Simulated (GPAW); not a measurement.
Runs of GPAW 26.7.0 on Ti3S2. It takes space group R32 (No. 155, trigonal). The conventional cell has a = 5.426 Å, b = 5.426 Å, c = 9.713 Å, α = 90.00°, β = 90.00°, γ = 120.00°. Around Ti (site symmetry 2) lie 4 S at 2.42 to 2.44 Å. S (site symmetry 3) is surrounded by 6 Ti at 2.42 to 2.44 Å. The cell comes from a database or a generator and needn't be the stable form of this composition.

| task | level | potentials or basis | cell | k mesh | cutoff (eV) | maxiter | optimizer | fmax | max steps | convergence | gap on the mesh (eV) | pressure (GPa) | relaxed volume (Å³/atom) | largest force (eV/Å) |
| --- | --- | --- | --- | --- | --- | --- | --- | --- | --- | --- | --- | --- | --- | --- |
| relaxation of cell and atoms | PBEsol | PAW data sets generated in the run's folder for this functional, pw | relaxed | 5 × 5 × 5 | 600 | 150 | BFGS | 0.02 eV/Å | 60 | density=1e-05 forces=0.0001 | none | 0.0 | 15.95 | 0.01 |
| relaxation of cell and atoms | PBEsol+D3 | PAW data sets generated in the run's folder for this functional, pw | relaxed | 5 × 5 × 5 | 600 | 150 | BFGS | 0.02 eV/Å | 60 | density=1e-05 forces=0.0001 | none | -0.1 | 15.60 | 0.02 |
| single point | LDA | the program's PAW data sets (release 1.2.1) made for this functional, pw | as given | 5 × 5 × 5 | 450 | 120 | - | - | - | default | none | -7.7 | - | (a) |
| relaxation of cell and atoms | PBEsol+D3(BJ)+ATM | PAW data sets generated in the run's folder for this functional, pw | relaxed | 5 × 5 × 5 | 600 | 150 | BFGS | 0.02 eV/Å | 60 | density=1e-05 forces=0.0001 | none | -0.1 | 15.46 | 0.01 |
| single point | PBE | GPAW PAW data sets (gpaw-data 1.2.1), pw | as given | 5 × 5 × 5 | 450 | 120 | - | - | - | default | none | 0.4 | - | 0.04 |
| band structure | PBE | GPAW PAW data sets (gpaw-data 1.2.1), pw | as given | 5 × 5 × 5 | 600 | 150 | - | - | - | - | - | 0.2 | - | 0.04 |
| single point | TB-mBJ | GPAW PAW data sets for LDA (gpaw-data 1.2.1), pw | as given | 6 × 6 × 6 | 600 | 150 | - | - | - | - | none | - | - | - |
| single point | PBEsol | PAW data sets generated in the run's folder for this functional, pw | as given | 6 × 6 × 6 | 600 | 150 | - | - | - | - | none | (c) | - | (b) |

Alike in all rows: no spin polarisation; smearing fermi-dirac 0.05 eV.

Question: Estimate the missing entries.

Answer: (a) 0.08; (b) 0.03; (c) -4.4.

Caveats: the real-space grid changes only in steps as the cell moves (some runs); pairwise dispersion overbinds metals, which lowers pressure and volume (some runs); the cutoff is short for stress and forces, so pressures can be off by a GPa or more (some runs); a model potential gives levels but no total energy (some runs); the PAW data sets were made with another functional, which shifts forces and pressure a little (some runs).

A k mesh can miss the band edges.

A gap of «none» marks a metal or a gap under the smearing width.

Not every run made on this cell is shown here.

Run times: 8 timed runs behind this (inputs of 5 atoms) took 72 s to 4.5 min of wall time each (median 2.8 min), on one thread of various AMD EPYC, Arm Neoverse and Intel Xeon processors. For example: LDA single point, 72 s; PBE single point, 74 s; PBEsol single point, 2.7 min; PBEsol+D3 cell relaxation, 2.9 min; PBEsol cell relaxation, 2.9 min; TB-mBJ single point, 4.5 min. This isn't a like-for-like benchmark. The hosts were shared with other jobs.
